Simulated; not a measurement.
# Ionisation of S⁺: one atom, several choices of functional

How much does the choice of functional matter for taking an electron from S⁺? Both S⁺ ([Ne] 3s2 3p3) and S²⁺ ([Ne] 3s2 3p2) are run for each choice.

Program: a radial shooting solver on a logarithmic mesh, Libxc functionals. Level of theory: scalar-relativistic Kohn-Sham, spin-polarised, spherical densities, finite nucleus; open shells are filled with parallel spins first. These are calculated values, not measurements, unless marked.

**Measured values to compare with.**

From NIST Atomic Spectra Database: ionisation energy of S⁺ 23.3379 eV.

The runs below are set against these values where they give the same quantity.

### 1 Starting point

```
element       : sulfur (Z = 16)
charge        : +1
electrons     : 15
configuration : [Ne] 3s2 3p3
ion           : S²⁺, [Ne] 3s2 3p2
choices       : LDA (Slater exchange, Perdew-Zunger correlation); LDA (Slater exchange, Perdew-Wang correlation); BP86; XLYP; LDA (Slater exchange, VWN5 correlation); exchange-only B88; PBEsol; BLYP; MS2 meta-GGA
```

The outer shells:

S⁺
```
[Ne] core
3s [↑↓]
3p [↑ ][↑ ][↑ ]
```

S²⁺
```
[Ne] core
3s [↑↓]
3p [↑ ][↑ ][  ]
```

In the logs a row gives level, spin channel, occupation and eigenvalue; Etot, Ekin, Encl (electron-nucleus), Eh (Hartree) and Exc are energies, all in hartree; err is the last residual, it the number of iterations.

### 2 LDA (Slater exchange, Perdew-Zunger correlation): S⁺

The run's settings:

```text
Z 16
configuration [Ne] 3s2 3p3
relativity scalar-relativistic
functional lda,pz
spin polarised
nucleus finite rms 3.2611 fm
c 137.035999084
```

On the command line:

```console
python run_ks.py task.json out
```

All runs below come from this command, one after another.

The log of the run:

```text
1s      1   1.0000         -88.52884857
2s      1   1.0000          -8.17347321
2p      1   3.0000          -6.18201465
3s      1   1.0000          -1.05305662
3p      1   3.0000          -0.65527533
1s      2   1.0000         -88.51051989
2s      2   1.0000          -8.15322178
2p      2   3.0000          -6.15679904
3s      2   1.0000          -0.94516803
3p      2   0.0000          -0.55569536
Etot -397.46660937545636
Ekin 398.6930515480665
Encl -943.0337105161543
Eh 170.84834885725638
Exc -23.974299264624925
err 1.144291810890889e-09
it 13
```

Wall time 0.09 s (1 thread of Arm Neoverse V2, shared host); peak memory 0.24 GiB.

3p up is the highest filled level (-17.831 eV).

Sizes of the orbitals, from the radial functions (bohr):

| level | occupation | energy (eV) | <r> | outermost maximum (interpolated) | 90 % within | nodes |
| --- | --- | --- | --- | --- | --- | --- |
| 2s up | 1 | -222.41 | 0.4811 | 0.389 | 0.755 | 1 |
| 2s down | 1 | -221.86 | 0.4806 | 0.389 | 0.753 | 1 |
| 2p up | 3 | -168.22 | 0.4434 | 0.325 | 0.740 | 0 |
| 2p down | 3 | -167.54 | 0.4428 | 0.325 | 0.738 | 0 |
| 3s up | 1 | -28.655 | 1.630 | 1.39 | 2.45 | 2 |
| 3s down | 1 | -25.719 | 1.650 | 1.39 | 2.50 | 2 |
| 3p up | 3 | -17.831 | 1.872 | 1.54 | 2.89 | 1 |
| 3p down | 0 | -15.121 | 1.938 | 1.55 | 3.03 | 1 |

Radial density 4πr²ρ:

| r (bohr) | 4πr²ρ (e/bohr) |
| --- | --- |
| 0.00353 | 0.3870 |
| 0.00510 | 0.7645 |
| 0.00736 | 1.477 |
| 0.0106 | 2.727 |
| 0.0153 | 4.876 |
| 0.0220 | 8.162 |
| 0.0316 | 12.33 |
| 0.0456 | 16.48 |
| 0.0659 | 18.34 |
| 0.0945 | 16.41 |
| 0.137 | 12.77 |
| 0.197 | 12.84 |
| 0.283 | 16.69 |
| 0.409 | 16.48 |
| 0.590 | 9.190 |
| 0.846 | 3.541 |
| 1.22 | 3.182 |
| 1.77 | 2.896 |
| 2.53 | 1.186 |
| 3.66 | 0.1783 |
| 5.29 | 0.007626 |

### 3 LDA (Slater exchange, Perdew-Zunger correlation): S²⁺

Settings, as their differences from step 2:

```diff
@@ -1,3 +1,3 @@
 Z 16
-configuration [Ne] 3s2 3p3
+configuration [Ne] 3s2 3p2
 relativity scalar-relativistic
```

The log of the run:

```text
1s      1   1.0000         -89.06753314
2s      1   1.0000          -8.69213407
2p      1   3.0000          -6.70224741
3s      1   1.0000          -1.48110015
3p      1   2.0000          -1.06304708
1s      2   1.0000         -89.05339307
2s      2   1.0000          -8.67644094
2p      2   3.0000          -6.68273510
3s      2   1.0000          -1.39708898
3p      2   0.0000          -0.98389916
Etot -396.61088264318767
Ekin 397.8591533430492
Encl -934.474142616235
Eh 163.55714540866896
Exc -23.553038778670818
err 1.7551540893594031e-09
it 14
```

It took 0.08 s on 1 thread of Arm Neoverse V2, shared host; peak memory 0.24 GiB.

Δ-SCF with LDA (Slater exchange, Perdew-Zunger correlation): 23.286 eV.

### 4 LDA (Slater exchange, Perdew-Wang correlation): S⁺

The run's settings:

```text
Z 16
configuration [Ne] 3s2 3p3
relativity scalar-relativistic
functional lda,pw
spin polarised
nucleus finite rms 3.2611 fm
c 137.035999084
```

The log of the run:

```text
1s      1   1.0000         -88.52781814
2s      1   1.0000          -8.17330575
2p      1   3.0000          -6.18183875
3s      1   1.0000          -1.05471213
3p      1   3.0000          -0.65674283
1s      2   1.0000         -88.50918249
2s      2   1.0000          -8.15244082
2p      2   3.0000          -6.15592167
3s      2   1.0000          -0.94238525
3p      2   0.0000          -0.55327018
Etot -397.47207051006717
Ekin 398.6945084892239
Encl -943.0438144927198
Eh 170.8577123690776
Exc -23.98047687564886
err 1.1274697652978193e-09
it 13
```

It took 0.09 s on 1 thread of Arm Neoverse V2, shared host; peak memory 0.24 GiB.

The top filled level is 3p up, -17.871 eV.

### 5 LDA (Slater exchange, Perdew-Wang correlation): S²⁺

Settings, as their differences from step 4:

```diff
@@ -1,3 +1,3 @@
 Z 16
-configuration [Ne] 3s2 3p3
+configuration [Ne] 3s2 3p2
 relativity scalar-relativistic
```

The log of the run:

```text
1s      1   1.0000         -89.06685602
2s      1   1.0000          -8.69223960
2p      1   3.0000          -6.70233974
3s      1   1.0000          -1.48278877
3p      1   2.0000          -1.06460470
1s      2   1.0000         -89.05249552
2s      2   1.0000          -8.67607617
2p      2   3.0000          -6.68229125
3s      2   1.0000          -1.39447404
3p      2   0.0000          -0.98138803
Etot -396.6148026258564
Ekin 397.8589939031232
Encl -934.4783119662676
Eh 163.56179559138204
Exc -23.55728015409401
err 1.8230258811882678e-09
it 14
```

Run time: 0.08 s. Hardware: 1 thread of Arm Neoverse V2, shared host; peak memory 0.24 GiB.

LDA (Slater exchange, Perdew-Wang correlation) gives an ionisation energy of 23.327 eV.

### 6 BP86: S⁺

The run's settings:

```text
Z 16
configuration [Ne] 3s2 3p3
relativity scalar-relativistic
functional b88,p86
spin polarised
nucleus finite rms 3.2611 fm
c 137.035999084
```

The log of the run:

```text
1s      1   1.0000         -88.89755006
2s      1   1.0000          -8.21103749
2p      1   3.0000          -6.18583460
3s      1   1.0000          -1.06002301
3p      1   3.0000          -0.65873798
1s      2   1.0000         -88.88122987
2s      2   1.0000          -8.19507648
2p      2   3.0000          -6.16368995
3s      2   1.0000          -0.94108268
3p      2   0.0000          -0.54732274
Etot -398.9074359941413
Ekin 400.46610936856024
Encl -944.9969307393346
Eh 171.085929208533
Exc -25.462543831899815
err 4.806771745429911e-10
it 20
```

It took 0.12 s on 1 thread of Arm Neoverse V2, shared host; peak memory 0.24 GiB.

Highest occupied level: 3p up at -17.925 eV.

### 7 BP86: S²⁺

Settings, as their differences from step 6:

```diff
@@ -1,3 +1,3 @@
 Z 16
-configuration [Ne] 3s2 3p3
+configuration [Ne] 3s2 3p2
 relativity scalar-relativistic
```

The log of the run:

```text
1s      1   1.0000         -89.43719951
2s      1   1.0000          -8.73159346
2p      1   3.0000          -6.70759038
3s      1   1.0000          -1.48893835
3p      1   2.0000          -1.06706220
1s      2   1.0000         -89.42461964
2s      2   1.0000          -8.71906760
2p      2   3.0000          -6.69030516
3s      2   1.0000          -1.39389436
3p      2   0.0000          -0.97613471
Etot -398.0478752793774
Ekin 399.63013059988873
Encl -936.4235383977004
Eh 163.78147709025814
Exc -25.035944571823862
err 2.0219676413843852e-09
it 19
```

Run time: 0.11 s. Hardware: 1 thread of Arm Neoverse V2, shared host; peak memory 0.24 GiB.

BP86 gives an ionisation energy of 23.390 eV.

### 8 XLYP: S⁺

The run's settings:

```text
Z 16
configuration [Ne] 3s2 3p3
relativity scalar-relativistic
functional xlyp
spin polarised
nucleus finite rms 3.2611 fm
c 137.035999084
```

The log of the run:

```text
1s      1   1.0000         -88.92861158
2s      1   1.0000          -8.20064562
2p      1   3.0000          -6.18228479
3s      1   1.0000          -1.04820731
3p      1   3.0000          -0.64689182
1s      2   1.0000         -88.91174228
2s      2   1.0000          -8.18517389
2p      2   3.0000          -6.16046260
3s      2   1.0000          -0.93928441
3p      2   0.0000          -0.54797506
Etot -399.00829575812054
Ekin 400.596812769633
Encl -945.1613871304569
Eh 171.1211451966958
Exc -25.564866593992498
err 3.093582387980766e-09
it 26
```

Wall time 0.16 s (1 thread of Arm Neoverse V2, shared host); peak memory 0.24 GiB.

Highest occupied level: 3p up at -17.603 eV.

### 9 XLYP: S²⁺

Settings, as their differences from step 8:

```diff
@@ -1,3 +1,3 @@
 Z 16
-configuration [Ne] 3s2 3p3
+configuration [Ne] 3s2 3p2
 relativity scalar-relativistic
```

The log of the run:

```text
1s      1   1.0000         -89.46918104
2s      1   1.0000          -8.72204762
2p      1   3.0000          -6.70495363
3s      1   1.0000          -1.47879069
3p      1   2.0000          -1.05729476
1s      2   1.0000         -89.45620168
2s      2   1.0000          -8.70986226
2p      2   3.0000          -6.68788383
3s      2   1.0000          -1.38894279
3p      2   0.0000          -0.97328620
Etot -398.15959696207995
Ekin 399.7536937928055
Encl -936.5738756082314
Eh 163.80934410699007
Exc -25.148759253644073
err 2.3221553661541164e-09
it 26
```

Run time: 0.16 s. Hardware: 1 thread of Arm Neoverse V2, shared host; peak memory 0.24 GiB.

Δ-SCF with XLYP: 23.094 eV.

### 10 LDA (Slater exchange, VWN5 correlation): S⁺

The run's settings:

```text
Z 16
configuration [Ne] 3s2 3p3
relativity scalar-relativistic
functional lda,vwn5
spin polarised
nucleus finite rms 3.2611 fm
c 137.035999084
```

The log of the run:

```text
1s      1   1.0000         -88.52801532
2s      1   1.0000          -8.17364034
2p      1   3.0000          -6.18216976
3s      1   1.0000          -1.05507383
3p      1   3.0000          -0.65708354
1s      2   1.0000         -88.50938599
2s      2   1.0000          -8.15275558
2p      2   3.0000          -6.15623483
3s      2   1.0000          -0.94224228
3p      2   0.0000          -0.55311338
Etot -397.47809053932934
Ekin 398.69616081021366
Encl -943.047682218001
Eh 170.86012515655437
Exc -23.986694288096395
err 1.1349145743124431e-09
it 13
```

Wall time 0.09 s (1 thread of Arm Neoverse V2, shared host); peak memory 0.24 GiB.

The top filled level is 3p up, -17.880 eV.

### 11 LDA (Slater exchange, VWN5 correlation): S²⁺

Settings, as their differences from step 10:

```diff
@@ -1,3 +1,3 @@
 Z 16
-configuration [Ne] 3s2 3p3
+configuration [Ne] 3s2 3p2
 relativity scalar-relativistic
```

The log of the run:

```text
1s      1   1.0000         -89.06709483
2s      1   1.0000          -8.69260928
2p      1   3.0000          -6.70270660
3s      1   1.0000          -1.48319183
3p      1   2.0000          -1.06499619
1s      2   1.0000         -89.05274300
2s      2   1.0000          -8.67643241
2p      2   3.0000          -6.68264640
3s      2   1.0000          -1.39427104
3p      2   0.0000          -0.98112533
Etot -396.6204531830891
Ekin 397.8605583775227
Encl -934.4815839127148
Eh 163.5636569994509
Exc -23.56308464734795
err 1.8227823578628595e-09
it 14
```

Run time: 0.08 s. Hardware: 1 thread of Arm Neoverse V2, shared host; peak memory 0.24 GiB.

Δ-SCF with LDA (Slater exchange, VWN5 correlation): 23.338 eV.

### 12 exchange-only B88: S⁺

The run's settings:

```text
Z 16
configuration [Ne] 3s2 3p3
relativity scalar-relativistic
functional b88,
spin polarised
nucleus finite rms 3.2611 fm
c 137.035999084
```

The log of the run:

```text
1s      1   1.0000         -88.85962967
2s      1   1.0000          -8.15815479
2p      1   3.0000          -6.14014531
3s      1   1.0000          -1.03144509
3p      1   3.0000          -0.63224644
1s      2   1.0000         -88.84266686
2s      2   1.0000          -8.13999043
2p      2   3.0000          -6.11549265
3s      2   1.0000          -0.87733615
3p      2   0.0000          -0.48740647
Etot -398.29264217280155
Ekin 400.3294324104536
Encl -944.7123223429089
Eh 170.92276436658824
Exc -24.832516606934476
err 1.7948092722536676e-10
it 27
```

Wall time 0.14 s (1 thread of Arm Neoverse V2, shared host); peak memory 0.24 GiB.

The top filled level is 3p up, -17.204 eV.

### 13 exchange-only B88: S²⁺

Settings, as their differences from step 12:

```diff
@@ -1,3 +1,3 @@
 Z 16
-configuration [Ne] 3s2 3p3
+configuration [Ne] 3s2 3p2
 relativity scalar-relativistic
```

The log of the run:

```text
1s      1   1.0000         -89.39650887
2s      1   1.0000          -8.67582660
2p      1   3.0000          -6.65906005
3s      1   1.0000          -1.45684466
3p      1   2.0000          -1.03715441
1s      2   1.0000         -89.38340711
2s      2   1.0000          -8.66158113
2p      2   3.0000          -6.63981594
3s      2   1.0000          -1.33576114
3p      2   0.0000          -0.92131619
Etot -397.46126784383614
Ekin 399.4984970675517
Encl -936.1814337353921
Eh 163.6584539130003
Exc -24.43678508899592
err 1.448779378702648e-09
it 29
```

It took 0.14 s on 1 thread of Arm Neoverse V2, shared host; peak memory 0.24 GiB.

exchange-only B88 gives an ionisation energy of 22.623 eV.

### 14 PBEsol: S⁺

The run's settings:

```text
Z 16
configuration [Ne] 3s2 3p3
relativity scalar-relativistic
functional pbe_sol,pbe_sol
spin polarised
nucleus finite rms 3.2611 fm
c 137.035999084
```

The log of the run:

```text
1s      1   1.0000         -88.69306741
2s      1   1.0000          -8.18688242
2p      1   3.0000          -6.17234296
3s      1   1.0000          -1.05572525
3p      1   3.0000          -0.65596222
1s      2   1.0000         -88.67606210
2s      2   1.0000          -8.16991084
2p      2   3.0000          -6.14908873
3s      2   1.0000          -0.93029185
3p      2   0.0000          -0.53716754
Etot -398.06067496043187
Ekin 399.53894745866285
Encl -943.93528204218
Eh 170.92557032690598
Exc -24.58991070382067
err 1.8377690996430168e-09
it 13
```

Wall time 0.09 s (1 thread of Arm Neoverse V2, shared host); peak memory 0.24 GiB.

The top filled level is 3p up, -17.850 eV.

### 15 PBEsol: S²⁺

Settings, as their differences from step 14:

```diff
@@ -1,3 +1,3 @@
 Z 16
-configuration [Ne] 3s2 3p3
+configuration [Ne] 3s2 3p2
 relativity scalar-relativistic
```

The log of the run:

```text
1s      1   1.0000         -89.23234079
2s      1   1.0000          -8.70688165
2p      1   3.0000          -6.69356443
3s      1   1.0000          -1.48394974
3p      1   2.0000          -1.06368027
1s      2   1.0000         -89.21923239
2s      2   1.0000          -8.69368939
2p      2   3.0000          -6.67552896
3s      2   1.0000          -1.38355853
3p      2   0.0000          -0.96706274
Etot -397.2041560440937
Ekin 398.70378222300667
Encl -935.366198446463
Eh 163.62486657430117
Exc -24.16660639493844
err 2.144780529279404e-09
it 13
```

Run time: 0.09 s. Hardware: 1 thread of Arm Neoverse V2, shared host; peak memory 0.24 GiB.

PBEsol gives an ionisation energy of 23.307 eV.

### 16 BLYP: S⁺

The run's settings:

```text
Z 16
configuration [Ne] 3s2 3p3
relativity scalar-relativistic
functional b88,lyp
spin polarised
nucleus finite rms 3.2611 fm
c 137.035999084
```

The log of the run:

```text
1s      1   1.0000         -88.89978164
2s      1   1.0000          -8.19649883
2p      1   3.0000          -6.17952981
3s      1   1.0000          -1.04692565
3p      1   3.0000          -0.64585344
1s      2   1.0000         -88.88280366
2s      2   1.0000          -8.18087104
2p      2   3.0000          -6.15754624
3s      2   1.0000          -0.93785798
3p      2   0.0000          -0.54620667
Etot -398.8814735193425
Ekin 400.4685418320154
Encl -945.0183509420986
Eh 171.10301320317163
Exc -25.43467761243091
err 2.5294057078833862e-09
it 25
```

Wall time 0.14 s (1 thread of Arm Neoverse V2, shared host); peak memory 0.24 GiB.

3p up is the highest filled level (-17.575 eV).

### 17 BLYP: S²⁺

Settings, as their differences from step 16:

```diff
@@ -1,3 +1,3 @@
 Z 16
-configuration [Ne] 3s2 3p3
+configuration [Ne] 3s2 3p2
 relativity scalar-relativistic
```

The log of the run:

```text
1s      1   1.0000         -89.44022493
2s      1   1.0000          -8.71775562
2p      1   3.0000          -6.70205876
3s      1   1.0000          -1.47751579
3p      1   2.0000          -1.05622940
1s      2   1.0000         -89.42716262
2s      2   1.0000          -8.70546212
2p      2   3.0000          -6.68487417
3s      2   1.0000          -1.38755141
3p      2   0.0000          -0.97169212
Etot -398.0338305272624
Ekin 399.6264756116344
Encl -936.4326712788168
Eh 163.79206639028385
Exc -25.019701250363887
err 2.3728307715642133e-09
it 25
```

Wall time 0.14 s (1 thread of Arm Neoverse V2, shared host); peak memory 0.24 GiB.

BLYP gives an ionisation energy of 23.066 eV.

### 18 MS2 meta-GGA: S⁺

The run's settings:

```text
Z 16
configuration [Ne] 3s2 3p3
relativity scalar-relativistic
functional ms2,regtpss
spin polarised
nucleus finite rms 3.2611 fm
c 137.035999084
```

The log of the run:

```text
1s      1   1.0000         -89.17443023
2s      1   1.0000          -8.36464682
2p      1   3.0000          -6.23015491
3s      1   1.0000          -1.10426141
3p      1   3.0000          -0.67384176
1s      2   1.0000         -89.15692142
2s      2   1.0000          -8.35553254
2p      2   3.0000          -6.20749926
3s      2   1.0000          -0.93987415
3p      2   0.0000          -0.53114601
Etot -398.8794085024994
Ekin 400.42688297842756
Encl -944.903144064629
Eh 171.04187279053465
Exc -25.445020206832545
err 7.949931222894317e-07
it 14
```

Wall time 0.1 s (1 thread of Arm Neoverse V2, shared host); peak memory 0.24 GiB.

The top filled level is 3p up, -18.336 eV.

### 19 MS2 meta-GGA: S²⁺

Settings, as their differences from step 18:

```diff
@@ -1,3 +1,3 @@
 Z 16
-configuration [Ne] 3s2 3p3
+configuration [Ne] 3s2 3p2
 relativity scalar-relativistic
```

The log of the run:

```text
1s      1   1.0000         -89.71637791
2s      1   1.0000          -8.88884954
2p      1   3.0000          -6.75439974
3s      1   1.0000          -1.52700920
3p      1   2.0000          -1.07590378
1s      2   1.0000         -89.70288914
2s      2   1.0000          -8.88190098
2p      2   3.0000          -6.73685917
3s      2   1.0000          -1.39627309
3p      2   0.0000          -0.96210879
Etot -398.0074435036537
Ekin 399.57623390553243
Encl -936.2834751894941
Eh 163.70092531753997
Exc -25.001127537232055
err 5.05087286430318e-07
it 15
```

Wall time 0.1 s (1 thread of Arm Neoverse V2, shared host); peak memory 0.24 GiB.

Δ-SCF with MS2 meta-GGA: 23.727 eV.

### 20 All runs together

| functional | E(S⁺) (hartree) | Δ-SCF (eV) | −ε(HOMO) (eV) | <r> HOMO (bohr) | error (eV) | time, both runs |
| --- | --- | --- | --- | --- | --- | --- |
| LDA (Slater exchange, Perdew-Zunger correlation) | -397.46661 | 23.286 | 17.831 | 1.872 | -0.05 | 0.17 s |
| LDA (Slater exchange, Perdew-Wang correlation) | -397.47207 | 23.327 | 17.871 | 1.871 | -0.01 | 0.17 s |
| BP86 | -398.90744 | 23.390 | 17.925 | 1.870 | +0.05 | 0.23 s |
| XLYP | -399.00830 | 23.094 | 17.603 | 1.873 | -0.24 | 0.32 s |
| LDA (Slater exchange, VWN5 correlation) | -397.47809 | 23.338 | 17.880 | 1.871 | -0.00 | 0.17 s |
| exchange-only B88 | -398.29264 | 22.623 | 17.204 | 1.882 | -0.72 | 0.28 s |
| PBEsol | -398.06067 | 23.307 | 17.850 | 1.872 | -0.03 | 0.18 s |
| BLYP | -398.88147 | 23.066 | 17.575 | 1.872 | -0.27 | 0.28 s |
| MS2 meta-GGA | -398.87941 | 23.727 | 18.336 | 1.865 | +0.39 | 0.2 s |

What this shows: The NIST Atomic Spectra Database lists 23.338 eV (measured). Nearest is LDA (Slater exchange, VWN5 correlation) (-0.00 eV off), farthest exchange-only B88 (-0.72 eV). The ionisation energies span 1.10 eV, the total energies of S⁺ 42.0 eV: most of the change in the total cancels in the difference. Open shells are spherical and high-spin; term and fine-structure splittings are not resolved.
